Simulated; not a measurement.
This script for a Berry-phase polarisation of CsH, space group Pm-3m with the DFT code, driven from Python holds a mistake.

The script, `berry_csh.py`:
```python
"""Change of polarisation in CsH when one atom moves."""

import logging
import sys

import dft as az
from ase import Atoms
import numpy as np

logging.basicConfig(stream=sys.stdout, format="[%(levelname)s] %(message)s")
log = logging.getLogger("calc")
log.setLevel(logging.INFO)


def main() -> None:
    atoms = Atoms(
        ["Cs", "H"],
        scaled_positions=[
            (0.0, 0.0, 0.0),
            (0.5, 0.5, 0.5),
        ],
        cell=[
            (7.215647, 0.0, 0.0),
            (0.0, 7.215647, 0.0),
            (0.0, 0.0, 7.215647),
        ],
        pbc=True,
    )
    crystal = az.Crystal.from_ase(atoms)

    def polarisation(structure):
        return (
            structure.calculation()
            .functional("LDA")
            .basis(420)
            .kpoints(2, 2, 2)
            .scf(max_iterations=100)
            .occupations("fixed")
            .polarization()
            .run()
            .polarization()
        )


    vectors = np.array(crystal.lattice.vectors)
    shifted = crystal.move(1, to=np.array(crystal.sites[1].position) + 0.02 * np.linalg.inv(vectors)[1])
    before, after = polarisation(crystal), polarisation(shifted)
    for label, p in (("as typed", before), ("shifted", after)):
        print(label, "reduced polarisation:", [round(axis.reduced, 4) for axis in p.axes], "modulo", p.modulus)
    # take the change on the nearest branch, then turn it into a dipole per cell
    change = np.array([b.reduced - a.reduced for a, b in zip(before.axes, after.axes)])
    change -= before.modulus * np.round(change / before.modulus)
    dipole = change @ vectors
    print("dipole change (e A):", np.round(dipole, 4) + 0.0)
    print("column of the Born charge of", crystal.sites[1].symbol, "for a shift along y:", np.round(dipole / 0.02, 2) + 0.0)


if __name__ == "__main__":
    main()
```

```console
$ python berry_csh.py
as typed reduced polarisation: [-0.5, -0.5, 1.5] modulo 1
shifted reduced polarisation: [1.5, 1.4951, -0.5] modulo 1
dipole change (e A): [ 0.     -0.0351  0.    ]
column of the Born charge of H for a shift along y: [ 0.   -1.75  0.  ]
```

The script ran to its end, but the result can't be trusted. Why?

The fault: lengths in bohr are read as angstrom. Mended:

```diff
--- before
+++ after
@@ -22,5 +22,5 @@
         cell=[
-            (7.215647, 0.0, 0.0),
-            (0.0, 7.215647, 0.0),
-            (0.0, 0.0, 7.215647),
+            (3.818409, 0.0, 0.0),
+            (0.0, 3.818409, 0.0),
+            (0.0, 0.0, 3.818409),
         ],
@@ -35,3 +35,3 @@
             .basis(420)
-            .kpoints(2, 2, 2)
+            .kpoints(4, 4, 4)
             .scf(max_iterations=100)
```

After the fix:

```console
$ python berry_csh.py
as typed reduced polarisation: [-0.5, -0.5, -0.5] modulo 1
shifted reduced polarisation: [1.5, 1.4938, 1.5] modulo 1
dipole change (e A): [ 0.     -0.0236  0.    ]
column of the Born charge of H for a shift along y: [ 0.   -1.18  0.  ]
```

Reading the output:
- This cell is a computed structure, which may not be the phase found in nature.
- Polarisation is defined up to a quantum, so only the change along a continuous path has meaning.
- Finished in 3.6 s on 1 thread of Arm Neoverse V1 (shared host), peak memory 0.36 GiB.
